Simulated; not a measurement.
**TaO2: As on a Ta site**

Aim: put As on a Ta site into a supercell of TaO2 (P4_2/mnm host), relax it, and see where its spin, its levels and any extra charge sit.

Computed with an electronic-structure code (DFT PBE, scalar-relativistic, plane waves, PAW, unless a step's input says otherwise).

**1. The structure to begin with**

Symmetry: P4_2/mnm, No. 136, tetragonal system. Conventional cell: a = 5.007 Å, b = 5.007 Å, c = 2.876 Å, α = 90.00°, β = 90.00°, γ = 90.00°. Around Ta (site symmetry mmm) lie 6 O at 2.02 to 2.09 Å. O (site symmetry m2m) has 3 Ta at 2.02 to 2.09 Å in its first shell of neighbours.

As a file:

```xyz
48
Lattice="5.0071 -5.0071 -2.8761 -5.0071 -5.0071 2.8761 -5.0071 5.0071 -8.6283" Properties=species:S:1:pos:R:3 pbc="T T T"
Ta    0.0000    0.0000  -10.0664
Ta    0.0000    0.0000   -7.1903
Ta   -5.0071    0.0000   -7.1903
Ta    0.0000    0.0000   -4.3142
Ta    0.0000    0.0000   -1.4381
Ta   -5.0071    0.0000   -4.3142
Ta    0.0000   -5.0071   -4.3142
Ta    0.0000   -5.0071   -1.4381
Ta   -2.5036    2.5036   -8.6283
Ta   -2.5036    2.5036   -5.7522
Ta    2.5036   -2.5036   -5.7522
Ta   -2.5036   -2.5036   -8.6283
Ta   -2.5036   -2.5036   -5.7522
Ta    2.5036   -2.5036   -2.8761
Ta   -2.5036   -2.5036   -2.8761
Ta   -2.5036   -2.5036    0.0000
O    -1.4284    1.4284  -10.0664
O    -1.4284    1.4284   -7.1903
O    -6.4356    1.4284   -7.1903
O    -1.4284    1.4284   -4.3142
O     3.5787   -3.5787   -4.3142
O    -1.4284   -3.5787   -7.1903
O    -1.4284   -3.5787   -4.3142
O    -1.4284   -3.5787   -1.4381
O    -3.5787    3.5787   -7.1903
O     1.4284   -1.4284   -7.1903
O    -3.5787   -1.4284   -7.1903
O     1.4284   -1.4284   -4.3142
O     1.4284   -1.4284   -1.4381
O    -3.5787   -1.4284   -4.3142
O    -3.5787   -1.4284   -1.4381
O     1.4284   -6.4356   -1.4381
O    -3.9320   -3.9320   -8.6283
O    -3.9320   -3.9320   -5.7522
O    -3.9320    1.0752   -8.6283
O    -3.9320   -3.9320   -2.8761
O    -3.9320   -3.9320    0.0000
O    -3.9320    1.0752   -5.7522
O     1.0752   -3.9320   -5.7522
O     1.0752   -3.9320   -2.8761
O    -6.0823   -1.0752   -5.7522
O    -6.0823   -1.0752   -2.8761
O    -1.0752   -6.0823   -2.8761
O    -1.0752   -1.0752   -8.6283
O    -1.0752   -1.0752   -5.7522
O    -1.0752   -6.0823    0.0000
O    -1.0752   -1.0752   -2.8761
O    -1.0752   -1.0752    0.0000
```

The runs take a perfect supercell of 48 atoms; the defect goes to fractional position (0.875, 0.000, 0.875).

**2. The perfect supercell**

The input, input.yaml:

```yaml
crystal:
  lattice:
    - [5.007146, -5.007146, -2.876101]
    - [-5.007146, -5.007146, 2.876101]
    - [-5.007146, 5.007146, -8.628303]
  atoms:
    - { symbol: Ta, position: [0.875, 0.0, 0.875] }
    - { symbol: Ta, position: [0.625, 0.0, 0.625] }
    - { symbol: Ta, position: [0.375, 0.5, 0.875] }
    - { symbol: Ta, position: [0.375, 0.0, 0.375] }
    - { symbol: Ta, position: [0.125, 0.0, 0.125] }
    - { symbol: Ta, position: [0.125, 0.5, 0.625] }
    - { symbol: Ta, position: [0.875, 0.5, 0.375] }
    - { symbol: Ta, position: [0.625, 0.5, 0.125] }
    - { symbol: Ta, position: [0.375, 0.0, 0.875] }
    - { symbol: Ta, position: [0.125, 0.0, 0.625] }
    - { symbol: Ta, position: [0.875, 0.0, 0.375] }
    - { symbol: Ta, position: [0.875, 0.5, 0.875] }
    - { symbol: Ta, position: [0.625, 0.5, 0.625] }
    - { symbol: Ta, position: [0.625, 0.0, 0.125] }
    - { symbol: Ta, position: [0.375, 0.5, 0.375] }
    - { symbol: Ta, position: [0.125, 0.5, 0.125] }
    - { symbol: O, position: [0.661043, 0.0, 0.946319] }
    - { symbol: O, position: [0.411043, 0.0, 0.696319] }
    - { symbol: O, position: [0.161043, 0.5, 0.946319] }
    - { symbol: O, position: [0.161043, 0.0, 0.446319] }
    - { symbol: O, position: [0.911043, 0.0, 0.196319] }
    - { symbol: O, position: [0.911043, 0.5, 0.696319] }
    - { symbol: O, position: [0.661043, 0.5, 0.446319] }
    - { symbol: O, position: [0.411043, 0.5, 0.196319] }
    - { symbol: O, position: [0.088957, 0.0, 0.803681] }
    - { symbol: O, position: [0.838957, 0.0, 0.553681] }
    - { symbol: O, position: [0.588957, 0.5, 0.803681] }
    - { symbol: O, position: [0.588957, 0.0, 0.303681] }
    - { symbol: O, position: [0.338957, 0.0, 0.053681] }
    - { symbol: O, position: [0.338957, 0.5, 0.553681] }
    - { symbol: O, position: [0.088957, 0.5, 0.303681] }
    - { symbol: O, position: [0.838957, 0.5, 0.053681] }
    - { symbol: O, position: [0.946319, 0.785276, 0.946319] }
    - { symbol: O, position: [0.696319, 0.785276, 0.696319] }
    - { symbol: O, position: [0.446319, 0.285276, 0.946319] }
    - { symbol: O, position: [0.446319, 0.785276, 0.446319] }
    - { symbol: O, position: [0.196319, 0.785276, 0.196319] }
    - { symbol: O, position: [0.196319, 0.285276, 0.696319] }
    - { symbol: O, position: [0.946319, 0.285276, 0.446319] }
    - { symbol: O, position: [0.696319, 0.285276, 0.196319] }
    - { symbol: O, position: [0.303681, 0.714724, 0.803681] }
    - { symbol: O, position: [0.053681, 0.714724, 0.553681] }
    - { symbol: O, position: [0.803681, 0.714724, 0.303681] }
    - { symbol: O, position: [0.803681, 0.214724, 0.803681] }
    - { symbol: O, position: [0.553681, 0.214724, 0.553681] }
    - { symbol: O, position: [0.553681, 0.714724, 0.053681] }
    - { symbol: O, position: [0.303681, 0.214724, 0.303681] }
    - { symbol: O, position: [0.053681, 0.214724, 0.053681] }
basis:
  ecutwfc: 420
  fft_grid_basis: typed
kpoints:
  mp_grid: { grid: [2, 2, 2] }
hamiltonian:
  xc: pbe
  pseudopotentials: { kind: paw }
scf:
  occupations: { method: gaussian, width: 0.05 }
output:
  forces: true
  stress: false
  eigenvalues: true
  bader: false
  write_density: true
  volumetric_format: npy
```

Started as:

```
$ dft run input.yaml --threads 4 --pin off --max-ram 10240MiB --backend cpu --events-out ev --progress --plain --runs-dir out
```

Log, shortened:

```text
Warning: RAYON_NUM_THREADS=4 ignored (pool sized by the plan → 4); use --threads N
[...]
Pseudopotentials: kind: paw
Pseudopotential: Ta, paw, valence charge 13, recommended cutoff 420 eV (normal), Ta.paw
Pseudopotential: O, paw, valence charge 6, recommended cutoff 420 eV (normal), O.paw
Functional definition: PBE
[...]
Crystal: 48 atoms, lattice volume = 576.866 Å³
Basis set: ecut = 420 eV, 11269 PW (Γ), exchange–correlation on 108×108×150 points (8 copies of the dense FFT grid, shifted against one another)
Bands: 248, of which v1, the nominal top of the filled ones, is band 200 counted from 1 (199 counted from 0)
Symmetry: 32 space group operations
[...]
SCF converged after 6 iterations
Free energy (F): -177118.491564 eV
[...]
E sigma→0 (E₀):  -177118.479464 eV
Entropy (-TS):   -0.024201 eV (-0.504 meV/atom)
Fermi energy:    13.325139 eV
[...]
--- Forces (eV/Å), atoms counted from 1 ---
  atom   1  Ta     0.00000000     0.00000000     0.00000000
  atom   2  Ta     0.00000000     0.00000000     0.00000000
  atom   3  Ta     0.00000000    -0.00000000    -0.00000000
  atom   4  Ta    -0.00000000    -0.00000000    -0.00000000
  atom   5  Ta     0.00000000     0.00000000    -0.00000000
  atom   6  Ta     0.00000000    -0.00000000    -0.00000000
  atom   7  Ta     0.00000000    -0.00000000     0.00000000
  atom   8  Ta    -0.00000000     0.00000000     0.00000000
[...]
--- Band table (eV; the first three rows and the last of 6) ---
[...]
```

It took 11 s on 4 threads of Arm Neoverse V2, shared host; peak memory 3 GiB.

**3. Relaxing the defect cell**

Atoms within 3.2 Å of the site are nudged at random by about 0.03 Å, and the nearest get small starting moments, so that symmetry and spin can break.

Changes to input.yaml since step 2:

```diff
@@ -6,7 +6,7 @@
   atoms:
-    - { symbol: Ta, position: [0.875, 0.0, 0.875] }
-    - { symbol: Ta, position: [0.625, 0.0, 0.625] }
+    - { symbol: As, position: [0.8666329317, 0.0003696099, 0.8747357607], spin: 0.5 }
+    - { symbol: Ta, position: [0.6268416063, 0.0012939766, 0.6212339623] }
     - { symbol: Ta, position: [0.375, 0.5, 0.875] }
     - { symbol: Ta, position: [0.375, 0.0, 0.375] }
-    - { symbol: Ta, position: [0.125, 0.0, 0.125] }
+    - { symbol: Ta, position: [0.1282155817, 0.0044690861, 0.1270514567] }
     - { symbol: Ta, position: [0.125, 0.5, 0.625] }
@@ -22,3 +22,3 @@
     - { symbol: Ta, position: [0.125, 0.5, 0.125] }
-    - { symbol: O, position: [0.661043, 0.0, 0.946319] }
+    - { symbol: O, position: [0.6560500818, -0.0027786064, 0.9382343506], spin: 0.5 }
     - { symbol: O, position: [0.411043, 0.0, 0.696319] }
@@ -30,3 +30,3 @@
     - { symbol: O, position: [0.411043, 0.5, 0.196319] }
-    - { symbol: O, position: [0.088957, 0.0, 0.803681] }
+    - { symbol: O, position: [0.0844111628, -0.0043994815, 0.8028883825], spin: 0.5 }
     - { symbol: O, position: [0.838957, 0.0, 0.553681] }
@@ -38,4 +38,4 @@
     - { symbol: O, position: [0.838957, 0.5, 0.053681] }
-    - { symbol: O, position: [0.946319, 0.785276, 0.946319] }
-    - { symbol: O, position: [0.696319, 0.785276, 0.696319] }
+    - { symbol: O, position: [0.9423408685, 0.7755940018, 0.944416632], spin: 0.5 }
+    - { symbol: O, position: [0.6908443024, 0.7908336551, 0.6998124512], spin: 0.5 }
     - { symbol: O, position: [0.446319, 0.285276, 0.946319] }
@@ -49,3 +49,3 @@
     - { symbol: O, position: [0.803681, 0.714724, 0.303681] }
-    - { symbol: O, position: [0.803681, 0.214724, 0.803681] }
+    - { symbol: O, position: [0.7972027514, 0.2094123274, 0.7990765667], spin: 0.5 }
     - { symbol: O, position: [0.553681, 0.214724, 0.553681] }
@@ -53,3 +53,5 @@
     - { symbol: O, position: [0.303681, 0.214724, 0.303681] }
-    - { symbol: O, position: [0.053681, 0.214724, 0.053681] }
+    - { symbol: O, position: [0.0498015957, 0.2121629491, 0.0502369501], spin: 0.5 }
+magnetization:
+  spin_polarized: true
 basis:
@@ -67,5 +69,10 @@
   stress: false
-  eigenvalues: true
+  eigenvalues: false
   bader: false
-  write_density: true
+  write_density: false
   volumetric_format: npy
+  populations: true
+relax:
+  adjacent_minimum: "off"
+  max_steps: 30
+  f_tol: 0.05
```

Started as:

```
$ dft run input.yaml --threads 4 --pin off --max-ram 10240MiB --backend cpu --events-out ev --progress --plain --runs-dir out
```

Log:

```text
settings of this run that can trade accuracy for cost: output.eigenvalues: false. Do not mix this run's numbers with those of runs without the same settings; the input reference describes each key
Warning: RAYON_NUM_THREADS=4 ignored (pool sized by the plan → 4); use --threads N
Engine: dft, aarch64-unknown-linux-gnu
[... 1 set-up line as earlier in the session ...]
Pseudopotential: As, paw, valence charge 15, recommended cutoff 420 eV (normal), As.paw
[... 3 set-up lines as earlier in the session ...]
  parameter kappa = 0.804
  parameter beta = 0.06672455060314922
  exchange = pbe_x(kappa = kappa, mu = beta*pi^2/3)
  correlation = pbe_c(beta = beta)
Crystal: 48 atoms, lattice volume = 576.866 Å³
Basis set: ecut = 420 eV, 11269 PW (Γ), exchange–correlation on 108×108×150 points (8 copies of the dense FFT grid, shifted against one another)
Bands: 251, of which v1, the nominal top of the filled ones, is band 201 counted from 1 (200 counted from 0)
Symmetry: 1 space group operations
Space group: P1 (ITA 1), of the structure as read, at distance tolerance 8.3e-5 Å
Magnetic group: BNS 1.1 (UNI 1), of the structure as read, at distance tolerance 8.3e-5 Å
k-points: 8
Non-local potential: As, projectors of the file, l = 0: 2, l = 1: 2, l = 2: 3, l = 3: 1
Non-local potential: Ta, projectors of the file, l = 0: 3, l = 1: 2, l = 2: 2, l = 3: 1
Non-local potential: O, projectors of the file, l = 0: 2, l = 1: 2, l = 2: 1
PAW form: soft (Blöchl's): semilocal exchange-correlation on the pseudo side does not see the compensation charge
PAW one-centre angular grid: As, 590 points (default); XC on 64 Gauss nodes
PAW one-centre angular grid: Ta, 590 points (default); XC on 64 Gauss nodes
PAW one-centre angular grid: O, 110 points (default); XC on 64 Gauss nodes
Initial density: superposition of atomic densities (chi_scale 0.1, normalization cell, long waves kept (reshape's long-wave potential 0.31 eV rms))
Starting moments: Σ|m| = 3.5 μB on 7 of 48 sites
Initial wavefunctions: pseudopotential atomic-orbital guess
Functional: x = pbe(κ = 0.804, μ = 0.2195149727645171), c = pbe(β = 0.06672455060314922)
SCF iter   1: F=—  HF=-172037.927738 eV  |F-HF|=—  |Δ(HF+E_count)|=         —  Δρ=4.08e-2 (↑4.08e-2 ↓3.09e-2)  dr2=6.54e1  dr2_m=6.74e-1  M=0.408 μB ∫|m|=1.307 μB  β_m=0.30  ethr=3.10e-3  ⟨swp⟩=6.0  Hψ=14978  notcnv=0  defer=285
Mixer restart at iter 1: flushing history
preconditioner: auto → Kerker (q_TF=auto, 2.569 Å⁻¹)  [metal: Δε(μ)=0.026 eV  Ē_g=11.104 eV  σ=0.050 eV  W_gap=0.29  n_scr=168 (ndim 8)  ℏωp=25.5 eV  f_vac=0.000  D(μ)=8.96/eV (n_scr^D=40)]
spin=Collinear: Kerker preconditioning applied to the charge; magnetization (m = ρ↑ − ρ↓) channel mixes plain (no charge-response kernel on spin).
SCF iter   2: F=—  HF=-172033.191226 eV  |F-HF|=—  |Δ(HF+E_count)|=    4.74e0  Δρ=2.61e-2 (↑2.61e-2 ↓2.23e-2)  dr2=3.05e1  dr2_m=4.08e-1  M=0.455 μB ∫|m|=1.014 μB  β_m=0.56  ethr=3.10e-3  ⟨swp⟩=2.0  Hψ=4917  notcnv=0  defer=592
SCF iter   3: F=—  HF=-172036.307110 eV  |F-HF|=—  |Δ(HF+E_count)|=    3.12e0  Δρ=1.12e-2 (↑8.08e-3 ↓1.12e-2)  dr2=2.60e0  dr2_m=6.63e-2  M=0.023 μB ∫|m|=0.364 μB  β_m=0.72  ethr=3.10e-3  ⟨swp⟩=2.9  Hψ=6772  notcnv=0  defer=650
SCF iter   4: F=—  HF=-172037.260648 eV  |F-HF|=—  |Δ(HF+E_count)|=   9.54e-1  Δρ=4.53e-3 (↑4.53e-3 ↓4.19e-3)  dr2=3.66e-1  dr2_m=1.40e-3  M=-0.026 μB ∫|m|=0.102 μB  β_m=0.75  ethr=6.47e-4  ⟨swp⟩=2.0  Hψ=6547  notcnv=0  defer=669
SCF iter   5: F=—  HF=-172037.341611 eV  |F-HF|=—  |Δ(HF+E_count)|=   8.10e-2  Δρ=2.01e-3 (↑2.01e-3 ↓1.91e-3)  dr2=1.34e-1  dr2_m=1.95e-4  M=-0.020 μB ∫|m|=0.052 μB  β_m=0.78  ethr=9.10e-5  ⟨swp⟩=2.0  Hψ=6268  notcnv=0  defer=672
SCF iter   6: F=—  HF=-172037.360678 eV  |F-HF|=—  |Δ(HF+E_count)|=         —  Δρ=8.18e-4 (↑7.76e-4 ↓8.18e-4)  dr2=3.15e-2  dr2_m=7.86e-5  M=-0.010 μB ∫|m|=0.017 μB  β_m=0.78  ethr=3.34e-5  ⟨swp⟩=2.0  Hψ=5866  notcnv=0  defer=672
[... 114 lines left out ...]
    - { symbol: O, position: [0.1597781042817656, 0.4869218803558312, 0.9453097199320115] }
    - { symbol: O, position: [0.15146012694888533, -0.0019661716661400763, 0.4398587957862411] }
    - { symbol: O, position: [0.9166165232562835, -0.0026440319323536854, 0.1940554247307222] }
    - { symbol: O, position: [0.9105041551182878, 0.5007026932239356, 0.69876892079043] }
    - { symbol: O, position: [0.6567888700992506, 0.498217624444451, 0.44445125506566274] }
    - { symbol: O, position: [0.4113814778143311, 0.49841320408038614, 0.19690423833782353] }
    - { symbol: O, position: [0.11615582728382357, 0.007170160470856501, 0.793565463269988] }
    - { symbol: O, position: [0.8374078636350433, 0.0018476524122102156, 0.555887326477458] }
    - { symbol: O, position: [0.5932520343547678, 0.5020362170165591, 0.8051169461889454] }
    - { symbol: O, position: [0.584485103708365, -0.0005694319684605709, 0.30189347645142484] }
    - { symbol: O, position: [0.3452763418124533, 0.0005949529389980557, 0.0482342729633219] }
    - { symbol: O, position: [0.3377281646222553, 0.4975633559293427, 0.551365995034489] }
    - { symbol: O, position: [0.08471768977333509, 0.4951951267786387, 0.30109700931992595] }
    - { symbol: O, position: [0.8407460919738827, 0.49352030958930804, 0.056192025501926215] }
    - { symbol: O, position: [0.9678583769615161, 0.7760130938097047, 0.9646823593598484] }
    - { symbol: O, position: [0.6708332017376474, 0.7862861748870971, 0.67773234096147] }
    - { symbol: O, position: [0.4508815986230794, 0.28936440085843007, 0.9468194694549984] }
    - { symbol: O, position: [0.43853808476876566, 0.7830152346231105, 0.4426408337463021] }
    - { symbol: O, position: [0.20151250781794894, 0.7769992896820277, 0.19735796093188243] }
    - { symbol: O, position: [0.1989836856651967, 0.2862589071510933, 0.6931835324806106] }
    - { symbol: O, position: [0.9474436126373429, 0.2856379733482363, 0.4509488885198335] }
    - { symbol: O, position: [0.6908875117777354, 0.28762702156294895, 0.19591461927527024] }
    - { symbol: O, position: [0.3076507902187635, 0.7155372678982153, 0.803653740330489] }
    - { symbol: O, position: [0.05188959153490674, 0.7135818641662874, 0.5512710461101897] }
    - { symbol: O, position: [0.8030051739374029, 0.7102961032503776, 0.3072224808247844] }
    - { symbol: O, position: [0.7905982505199552, 0.20229739087885285, 0.8022287833165407] }
    - { symbol: O, position: [0.5508069201389794, 0.2227645058341711, 0.5537335792944279] }
    - { symbol: O, position: [0.5496853362533884, 0.7132480406215335, 0.04993948367759448] }
    - { symbol: O, position: [0.3029266695991519, 0.2147370485547422, 0.30029512550922] }
    - { symbol: O, position: [0.05197245823202632, 0.1993967302202359, 0.05432035662185038] }
--- Löwdin populations: 48 sites ---
  site symbol       q [e]    m [muB]
     0     As     13.7949     0.0000
     1     Ta     11.4920     0.0000
     2     Ta     11.5788    -0.0000
     3     Ta     11.7389     0.0000
     4     Ta     11.4794    -0.0000
     5     Ta     11.5835     0.0000
     6     Ta     11.5439    -0.0000
     7     Ta     11.5430    -0.0000
     8     Ta     11.3865    -0.0000
     9     Ta     11.4548    -0.0000
    10     Ta     11.6955     0.0000
    11     Ta     11.5753    -0.0000
    12     Ta     11.5506     0.0000
    13     Ta     11.5791     0.0000
    14     Ta     11.5681    -0.0000
    15     Ta     11.5901    -0.0000
    16      O      6.6707    -0.0000
    17      O      6.6857    -0.0000
    18      O      6.6724     0.0000
    19      O      6.6609     0.0000
    20      O      6.6329     0.0000
    21      O      6.6763    -0.0000
    22      O      6.6687     0.0000
    23      O      6.6626     0.0000
    24      O      6.6288     0.0000
    25      O      6.6488     0.0000
    26      O      6.6700    -0.0000
    27      O      6.6452     0.0000
    28      O      6.6746     0.0000
    29      O      6.6682    -0.0000
    30      O      6.6656     0.0000
    31      O      6.6683     0.0000
    32      O      6.6303     0.0000
    33      O      6.6513     0.0000
    34      O      6.6610     0.0000
    35      O      6.6341    -0.0000
    36      O      6.6364     0.0000
    37      O      6.6550    -0.0000
    38      O      6.6654    -0.0000
    39      O      6.6654     0.0000
    40      O      6.6642     0.0000
    41      O      6.6656    -0.0000
    42      O      6.6713     0.0000
    43      O      6.7089     0.0000
    44      O      6.6732    -0.0000
    45      O      6.6712     0.0000
    46      O      6.6465     0.0000
    47      O      6.6864     0.0000
  spilling = 0.004129 (of n_electrons = 402.000000)
settings of this run that can trade accuracy for cost: output.eigenvalues: false. Do not mix this run's numbers with those of runs without the same settings; the input reference describes each key
```

It took 10 min on 4 threads of Arm Neoverse V2, shared host; peak memory 3.7 GiB.

```
step  energy from step 1 (eV)  largest force component (eV/Å)
   1                    0.000                           2.047
   2                   -0.952                           0.858
   3                   -0.466                           2.576
   4                   -1.157                           0.459
   5                   -1.255                           0.438
   6                   -1.299                           0.246
   7                   -1.330                           0.175
   8                   -1.350                           0.116
   9                   -1.349                           0.178
  10                   -1.358                           0.083
  11                   -1.358                           0.090
  12                   -1.359                           0.077
  13                   -1.356                           0.104
  14                   -1.360                           0.028
```

(Continued in part 2 of 3.)
